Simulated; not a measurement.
# F on WS2 (001), part 2 of 3

Aim: for WS2, prepare the clean (001) slab, then compare the adsorption sites of F.

DFT PBE+D3(BJ), scalar-relativistic, plane waves, PAW. Earlier steps stand in the parts before.

## (4) F put at a top (S) site

With the adsorbate the run is spin-polarised.

The input, input.yaml:

```yaml
crystal:
  lattice:
    - [6.3144062686, 0.0, 0.0]
    - [-3.1572031343, 5.4684362384, 0.0]
    - [0.0, 0.0, 28.1845726553]
  atoms:
    - { symbol: S, position: [0.6666666667, 0.3333333333, 0.3015834267] }
    - { symbol: S, position: [0.6666666667, 0.8333333333, 0.3015834267] }
    - { symbol: S, position: [0.1666666667, 0.3333333333, 0.3015834267] }
    - { symbol: S, position: [0.1666666667, 0.8333333333, 0.3015834267] }
    - { symbol: W, position: [0.3333333333, 0.1666666667, 0.3574026072] }
    - { symbol: W, position: [0.3333333333, 0.6666666667, 0.3574026072] }
    - { symbol: W, position: [0.8333333333, 0.1666666667, 0.3574026072] }
    - { symbol: W, position: [0.8333333333, 0.6666666667, 0.3574026072] }
    - { symbol: S, position: [0.6666666667, 0.3333333333, 0.4131787546] }
    - { symbol: S, position: [0.6666666667, 0.8333333333, 0.4131787546] }
    - { symbol: S, position: [0.1666666667, 0.3333333333, 0.4131787546] }
    - { symbol: S, position: [0.1666666667, 0.8333333333, 0.4131787546] }
    - { symbol: S, position: [0.0, 0.5, 0.5171330744] }
    - { symbol: S, position: [0.0, 0.0, 0.5171330744] }
    - { symbol: S, position: [0.5, 0.5, 0.5171330744] }
    - { symbol: S, position: [0.5, 0.0, 0.5171330744] }
    - { symbol: W, position: [0.6666666667, 0.3333333333, 0.5729892708] }
    - { symbol: W, position: [0.6666666667, 0.8333333333, 0.5729892708] }
    - { symbol: W, position: [0.1666666667, 0.3333333333, 0.5729892708] }
    - { symbol: W, position: [0.1666666667, 0.8333333333, 0.5729892708] }
    - { symbol: S, position: [0.0, 0.5, 0.6289716059] }
    - { symbol: S, position: [0.0, 0.0, 0.6289716059] }
    - { symbol: S, position: [0.5, 0.5, 0.6289716059] }
    - { symbol: S, position: [0.5, 0.0, 0.6289716059] }
    - { symbol: F, position: [0.0, 0.5, 0.686449859], spin: 1.0 }
basis:
  ecutwfc: 420
kpoints:
  mp_grid: { grid: [6, 6, 1] }
hamiltonian:
  xc: pbe
  dispersion: d3bj
scf:
  occupations: { method: gaussian, width: 0.05 }
output:
  forces: true
  eigenvalues: true
  populations: true
  write_density: true
  write_potential: true
  elf: true
  volumetric_format: npy
magnetization:
  spin_polarized: true
relax:
  adjacent_minimum: "off"
  f_tol: 0.03
  max_steps: 70
  constraints: [{ sites: [0, 1, 2, 3, 4, 5, 6, 7, 8, 9, 10, 11] }]
efield:
  axis: 3
  dipole_correction: true
  ramp_width: 0.04
```

Started as:

```sh
$ dft run input.yaml --threads 4 --pin off --max-ram 10240MiB --backend cpu --events-out ev --progress --plain --runs-dir out
```

Standard output:

```text
Warning: RAYON_NUM_THREADS=4 ignored (pool sized by the plan → 4); use --threads N
Engine: dft, x86_64-unknown-linux-gnu
Pseudopotentials: kind: paw
Pseudopotential: S, paw, valence charge 6, recommended cutoff 420 eV (normal), S.paw
Pseudopotential: W, paw, valence charge 14, recommended cutoff 420 eV (normal), W.paw
Pseudopotential: F, paw, valence charge 7, recommended cutoff 420 eV (normal), F.paw
Functional definition: PBE
  parameter kappa = 0.804
  parameter beta = 0.06672455060314922
  exchange = pbe_x(kappa = kappa, mu = beta*pi^2/3)
  correlation = pbe_c(beta = beta)
Crystal: 25 atoms, lattice volume = 973.211 Å³
Basis set: ecut = 420 eV, 19055 PW (Γ), exchange–correlation on 90×90×384 points (8 copies of the dense FFT grid, shifted against one another)
Bands: 133, of which v1, the nominal top of the filled ones, is band 108 counted from 1 (107 counted from 0)
Symmetry: 6 space group operations
k-points: 7 of 36 (time reversal used)
Non-local potential: S, projectors of the file, l = 0: 2, l = 1: 2, l = 2: 2
Non-local potential: W, projectors of the file, l = 0: 3, l = 1: 2, l = 2: 2, l = 3: 1
Non-local potential: F, projectors of the file, l = 0: 2, l = 1: 2, l = 2: 1
PAW form: soft (Blöchl's): semilocal exchange-correlation on the pseudo side does not see the compensation charge
PAW one-centre angular grid: S, 110 points (default); XC on 64 Gauss nodes
PAW one-centre angular grid: W, 590 points (default); XC on 64 Gauss nodes
PAW one-centre angular grid: F, 110 points (default); XC on 64 Gauss nodes
Starting moments: Σ|m| = 1 μB on 1 of 25 sites
Initial wavefunctions: pseudopotential atomic-orbital guess
Functional: x = pbe(κ = 0.804, μ = 0.2195149727645171), c = pbe(β = 0.06672455060314922)
SCF iter   1: F=—  HF=-98347.604421 eV  |F-HF|=—  |Δ(HF+E_count)|=         —  Δρ=2.05e-2 (↑1.74e-2 ↓2.05e-2)  dr2=1.14e1  dr2_m=7.81e-1  M=0.299 μB ∫|m|=0.385 μB  β_m=0.43  ethr=3.10e-3  p=0.000 e·Å  D=2.71e-7 V/Å  ΔV_dip=-0.00 eV  dr2_dipole=5.71e-2  V_vac-E_F(+/−)=5.44/5.44 eV  ⟨swp⟩=7.9  Hψ=8692  notcnv=0
Mixer restart at iter 1: flushing history
efield: sawtooth ramp at fractional position 0.9740 (placed from the atoms, in the widest stretch of the axis that holds none; the zero of the levels goes with the place), width 0.0400; the density the first Hamiltonian is built on has a dipole p = 0.000 e·Å; the dipole correction subtracts the counter field D = 2.71e-7 V/Å, which shifts the + side's vacuum level by -0.00 eV against the − side's; the planar-averaged density in the ramp window peaks in size at 5.3e-7 e/Å³
preconditioner: auto → Resta (q_TF=auto, 2.121 Å⁻¹)  ε∞=3.8  [insulator: Δε(μ)=0.066 eV  Ē_g=8.733 eV  σ=0.050 eV  W_gap=0.58  n_scr=150 (ndim 8)  ℏωp=14.5 eV  f_vac=0.540  D(μ)=4.29/eV (n_scr^D=8)  ε∞_Penn≈3.8  vacuum switching on, ρ_ref=5.5e-3 e/Å³]
spin=Collinear: Resta preconditioning applied to the charge; magnetization (m = ρ↑ − ρ↓) channel mixes plain (no charge-response kernel on spin).
SCF iter   2: F=—  HF=-98346.179531 eV  |F-HF|=—  |Δ(HF+E_count)|=    1.42e0  Δρ=1.27e-2 (↑1.10e-2 ↓1.27e-2)  dr2=4.34e0  dr2_m=3.12e-1  M=0.304 μB ∫|m|=0.366 μB  β_m=0.81  ethr=3.10e-3  p=0.059 e·Å  D=1.10e-2 V/Å  ΔV_dip=-0.31 eV  dr2_dipole=3.26e-3  V_vac-E_F(+/−)=5.31/5.62 eV  ⟨swp⟩=2.0  Hψ=3064  notcnv=0  defer=254  κ⁻¹=1.0e0(r=1)
SCF iter   3: F=—  HF=-98345.770771 eV  |F-HF|=—  |Δ(HF+E_count)|=   4.09e-1  Δρ=5.24e-3 (↑5.11e-3 ↓5.24e-3)  dr2=9.03e-1  dr2_m=1.35e-2  M=0.253 μB ∫|m|=0.300 μB  β_m=0.30  ethr=2.02e-3  p=0.025 e·Å  D=4.65e-3 V/Å  ΔV_dip=-0.13 eV  dr2_dipole=2.76e-5  V_vac-E_F(+/−)=5.21/5.34 eV  ⟨swp⟩=2.1  Hψ=2904  notcnv=0  defer=254
density mixer auto → msr1: gapped (density of states about μ 0.19 of a free-electron gas's, 150 screened modes)
[... 59 lines left out ...]
  atom   4  S      0.00000000    -0.00031777    -0.06894500
  atom   5  W      0.00000000    -0.00000000     0.01484967
  atom   6  W     -0.00838686    -0.00484216     0.05523458
  atom   7  W      0.00000000     0.00968431     0.05523458
  atom   8  W      0.00838686    -0.00484216     0.05523458
  atom   9  S     -0.01094070    -0.00631662     0.01879144
  atom  10  S      0.00000000     0.00000000     0.04016861
  atom  11  S      0.01094070    -0.00631662     0.01879144
  atom  12  S      0.00000000     0.01263323     0.01879144
  atom  13  S      0.00000000     0.00000000     0.00074724
  atom  14  S     -0.00074358    -0.00042930    -0.00140679
  atom  15  S      0.00000000     0.00085861    -0.00140679
  atom  16  S      0.00074358    -0.00042930    -0.00140679
  atom  17  W     -0.00019123    -0.00011041     0.00273129
  atom  18  W     -0.00000000     0.00000000    -0.00363620
  atom  19  W      0.00019123    -0.00011041     0.00273129
  atom  20  W      0.00000000     0.00022081     0.00273129
  atom  21  S      0.00000000     0.00000000     0.00328524
  atom  22  S     -0.00237380    -0.00137051    -0.00126496
  atom  23  S     -0.00000000     0.00274103    -0.00126496
  atom  24  S      0.00237380    -0.00137051    -0.00126496
  atom  25  F     -0.00000000    -0.00000000    -0.00186804
  max |Σ_I F_I| component: 2.28e-6 eV/Å
--- Band table (eV; the first three rows and the last of 14) ---
[... 4 lines left out ...]
--- Relaxed structure (6 steps of the walk, 6 accepted, 0 SCFs on fresh bases) ---
  F+E_penalty+E_count = -98346.10820864 eV   max|allowed force component| = 3.636e-3 eV/Å
  atoms:
    - { symbol: S, position: [0.6666666666666667, 0.3333333333333333, 0.30158342669999993] }
    - { symbol: S, position: [0.6666666666666667, 0.8333333333333335, 0.30158342669999993] }
    - { symbol: S, position: [0.16666666666666674, 0.3333333333333333, 0.30158342669999993] }
    - { symbol: S, position: [0.16666666666666677, 0.8333333333333335, 0.30158342669999993] }
    - { symbol: W, position: [0.33333333333333337, 0.16666666666666669, 0.3574026072] }
    - { symbol: W, position: [0.3333333333333333, 0.6666666666666667, 0.3574026072] }
    - { symbol: W, position: [0.8333333333333333, 0.16666666666666669, 0.3574026072] }
    - { symbol: W, position: [0.8333333333333333, 0.6666666666666667, 0.3574026072] }
    - { symbol: S, position: [0.6666666666666667, 0.3333333333333333, 0.4131787546] }
    - { symbol: S, position: [0.6666666666666667, 0.8333333333333335, 0.4131787546] }
    - { symbol: S, position: [0.16666666666666674, 0.3333333333333333, 0.4131787546] }
    - { symbol: S, position: [0.16666666666666677, 0.8333333333333335, 0.4131787546] }
    - { symbol: S, position: [2.7755575615628914e-17, 0.5, 0.5151624549284272] }
    - { symbol: S, position: [9.864623349832302e-5, 4.932311674915152e-5, 0.5172167649116874] }
    - { symbol: S, position: [0.49995067688325084, 0.4999013537665017, 0.5172167649116874] }
    - { symbol: S, position: [0.49995067688325084, 4.93231167491516e-5, 0.5172167649116874] }
    - { symbol: W, position: [0.6717382904793749, 0.33586914523968747, 0.5729008527131496] }
    - { symbol: W, position: [0.6666666666666667, 0.8333333333333335, 0.572892294995883] }
    - { symbol: W, position: [0.16413085476031267, 0.33586914523968747, 0.5729008527131496] }
    - { symbol: W, position: [0.16413085476031267, 0.8282617095206253, 0.5729008527131496] }
    - { symbol: S, position: [2.7755575615628914e-17, 0.5, 0.6271506304206662] }
    - { symbol: S, position: [0.0003583310552133951, 0.00017916552760668787, 0.6287959768796049] }
    - { symbol: S, position: [0.49982083447239334, 0.4996416689447866, 0.6287959768796049] }
    - { symbol: S, position: [0.4998208344723934, 0.00017916552760668795, 0.6287959768796049] }
    - { symbol: F, position: [2.7755575615628914e-17, 0.5, 0.6912136037609707] }
--- Löwdin populations: 25 sites ---
  site symbol       q [e]    m [muB]
     0      S      6.1095    -0.0000
     1      S      6.1095     0.0000
     2      S      6.1095    -0.0000
     3      S      6.1095    -0.0000
     4      W     13.5437     0.0000
     5      W     13.5429    -0.0000
     6      W     13.5429    -0.0000
     7      W     13.5429    -0.0000
     8      S      6.1113    -0.0000
     9      S      6.1129     0.0000
    10      S      6.1113    -0.0000
    11      S      6.1113    -0.0000
    12      S      6.1213     0.0000
    13      S      6.1115     0.0000
    14      S      6.1115     0.0000
    15      S      6.1115     0.0000
    16      W     13.5576     0.0000
    17      W     13.5375     0.0000
    18      W     13.5576     0.0000
    19      W     13.5576     0.0000
    20      S      5.5680     0.0000
    21      S      6.0937     0.0000
    22      S      6.0937     0.0000
    23      S      6.0937     0.0000
    24      F      7.4284     0.0000
  spilling = 0.009299 (of n_electrons = 215.000000)
```

It took 9.3 min on 4 threads of Intel Xeon Platinum 8259CL at 2.50GHz (Skylake/Cascade Lake), shared host; peak memory 3.4 GiB.

Step by step:

```csv
step,energy from step 1 (eV/cell),largest force component (eV/Å)
1,0.0000,3.2589
2,-0.1103,2.0432
3,-0.2084,1.1755
4,-0.2663,0.2604
5,-0.2685,0.0327
6,-0.2686,0.0036
```

Step 1 is the start.

From the log: work function 6.18 eV (top face), 5.15 eV (bottom face); dipole along +c -0.196 e·Å per cell.

Per atom:

| atom | Löwdin electrons |
| --- | --- |
| S1 | 6.11 |
| S2 | 6.11 |
| S3 | 6.11 |
| S4 | 6.11 |
| W5 | 13.54 |
| W6 | 13.54 |
| W7 | 13.54 |
| W8 | 13.54 |
| S9 | 6.11 |
| S10 | 6.11 |
| S11 | 6.11 |
| S12 | 6.11 |
| S13 | 6.12 |
| S14 | 6.11 |
| S15 | 6.11 |
| S16 | 6.11 |
| W17 | 13.56 |
| W18 | 13.54 |
| W19 | 13.56 |
| W20 | 13.56 |
| S21 | 5.57 |
| S22 | 6.09 |
| S23 | 6.09 |
| S24 | 6.09 |
| F25 | 7.43 |

The Löwdin counts miss 2.00 of the 215 electrons, which the atomic orbitals do not span, so they are no charges.

Density in a lattice plane of the grid's cell (edges 6.31 and 28.18 Å, at 0.333 of the third edge), which holds S and W.

Values in e/Å³, 12 rows by 6 columns:
```
0.00 0.00 0.00 0.00 0.00 0.00
0.00 0.00 0.00 0.00 0.00 0.00
0.00 0.00 0.00 0.00 0.00 0.00
0.11 0.02 0.07 0.08 0.02 0.10
0.54 5.09 0.47 0.43 5.10 0.59
0.30 0.08 0.27 0.28 0.08 0.29
0.42 0.32 0.43 0.42 0.32 0.43
0.41 0.73 0.42 0.41 0.73 0.42
0.03 0.10 0.03 0.03 0.10 0.03
0.00 0.00 0.00 0.00 0.00 0.00
0.00 0.00 0.00 0.00 0.00 0.00
0.00 0.00 0.00 0.00 0.00 0.00
```
Columns run along the first of these edges and rows up along the second, over one cell in 6 and 12 even steps from the bottom left corner. Atoms in the plane (fractional): S at (0.67, 0.30), S at (0.17, 0.30), S at (0.67, 0.41), S at (0.17, 0.41), W at (0.67, 0.57), W at (0.16, 0.57).

ELF in the same plane.

Values, 12 rows by 6 columns:
```
0.00 0.00 0.00 0.00 0.00 0.00
0.00 0.00 0.00 0.00 0.00 0.00
0.02 0.00 0.00 0.00 0.00 0.02
0.10 0.01 0.45 0.45 0.01 0.10
0.23 0.40 0.22 0.19 0.40 0.26
0.65 0.07 0.64 0.64 0.07 0.66
0.71 0.05 0.69 0.71 0.05 0.69
0.30 0.68 0.31 0.30 0.68 0.31
0.23 0.85 0.24 0.23 0.85 0.24
0.00 0.00 0.00 0.00 0.00 0.00
0.00 0.00 0.00 0.00 0.00 0.00
0.00 0.00 0.00 0.00 0.00 0.00
```
Columns run along the first of these edges and rows up along the second, over one cell in 6 and 12 even steps from the bottom left corner. Atoms in the plane (fractional): S at (0.67, 0.30), S at (0.17, 0.30), S at (0.67, 0.41), S at (0.17, 0.41), W at (0.67, 0.57), W at (0.16, 0.57).

Both are smooth fields of the valence electrons: close to the nuclei they are not physical.

The highest ELF values outside the cores: 0.96 beside S, off the lines to its neighbours, 0.9 Å from S; 0.87 on the S–W line, 0.8 Å from S; 0.87 in the shell around S, 0.7 Å from S.

## (5) The same system, input altered

The input, input.yaml:

```yaml
crystal:
  lattice:
    - [6.3144062686, 0.0, 0.0]
    - [-3.1572031343, 5.4684362384, 0.0]
    - [0.0, 0.0, 28.1845726553]
  atoms:
    - { symbol: S, position: [0.6666666667, 0.3333333333, 0.3015834267], spin: 2.0 }
    - { symbol: S, position: [0.6666666667, 0.8333333333, 0.3015834267] }
    - { symbol: S, position: [0.1666666667, 0.3333333333, 0.3015834267] }
    - { symbol: S, position: [0.1666666667, 0.8333333333, 0.3015834267] }
    - { symbol: W, position: [0.3333333333, 0.1666666667, 0.3574026072] }
    - { symbol: W, position: [0.3333333333, 0.6666666667, 0.3574026072] }
    - { symbol: W, position: [0.8333333333, 0.1666666667, 0.3574026072] }
    - { symbol: W, position: [0.8333333333, 0.6666666667, 0.3574026072] }
    - { symbol: S, position: [0.6666666667, 0.3333333333, 0.4131787546] }
    - { symbol: S, position: [0.6666666667, 0.8333333333, 0.4131787546] }
    - { symbol: S, position: [0.1666666667, 0.3333333333, 0.4131787546] }
    - { symbol: S, position: [0.1666666667, 0.8333333333, 0.4131787546] }
    - { symbol: S, position: [0.0, 0.5, 0.5151624549] }
    - { symbol: S, position: [9.86462e-05, 4.93231e-05, 0.5172167649] }
    - { symbol: S, position: [0.4999506769, 0.4999013538, 0.5172167649] }
    - { symbol: S, position: [0.4999506769, 4.93231e-05, 0.5172167649] }
    - { symbol: W, position: [0.6717382905, 0.3358691452, 0.5729008527] }
    - { symbol: W, position: [0.6666666667, 0.8333333333, 0.572892295] }
    - { symbol: W, position: [0.1641308548, 0.3358691452, 0.5729008527] }
    - { symbol: W, position: [0.1641308548, 0.8282617095, 0.5729008527] }
    - { symbol: S, position: [0.0, 0.5, 0.6271506304] }
    - { symbol: S, position: [0.0003583311, 0.0001791655, 0.6287959769] }
    - { symbol: S, position: [0.4998208345, 0.4996416689, 0.6287959769] }
    - { symbol: S, position: [0.4998208345, 0.0001791655, 0.6287959769] }
    - { symbol: F, position: [0.0, 0.5, 0.6912136038], spin: 1.0 }
basis:
  ecutwfc: 420
kpoints:
  mp_grid: { grid: [6, 6, 1] }
hamiltonian:
  xc: pbe
  dispersion: d3bj
scf:
  occupations: { method: gaussian, width: 0.05 }
  max_iter: 80
output:
  forces: true
  eigenvalues: true
efield:
  axis: 3
  dipole_correction: true
  ramp_width: 0.04
```

Started as:

```sh
$ dft run input.yaml --threads 4 --pin off --max-ram 10240MiB --backend cpu --events-out ev --progress --plain --runs-dir out
```

Standard output:

```text
Error: inconsistent input (magnetization.spin_polarized): false but per-atom `spin:`, `per_species`, `initial_magnetization`, `magnetic_field`, or `spin_locking` is set
```

It took 0.03 s on 4 threads of Intel Xeon Platinum 8259CL at 2.50GHz (Skylake/Cascade Lake), shared host; peak memory 0.043 GiB.

## (6) What went wrong

Nothing was computed: the input was turned down at the start. Its message: «inconsistent input (magnetization.spin_polarized): false but per-atom `spin:`, `per_species`, `initial_magnetization`, `magnetic_field`, or `spin_locking` is set»

The suspect setting: magnetization.spin_polarized is missing. Moments need two spin channels, and the input asks for one.

The cure: set magnetization.spin_polarized to true.

(Continued in part 3 of 3.)
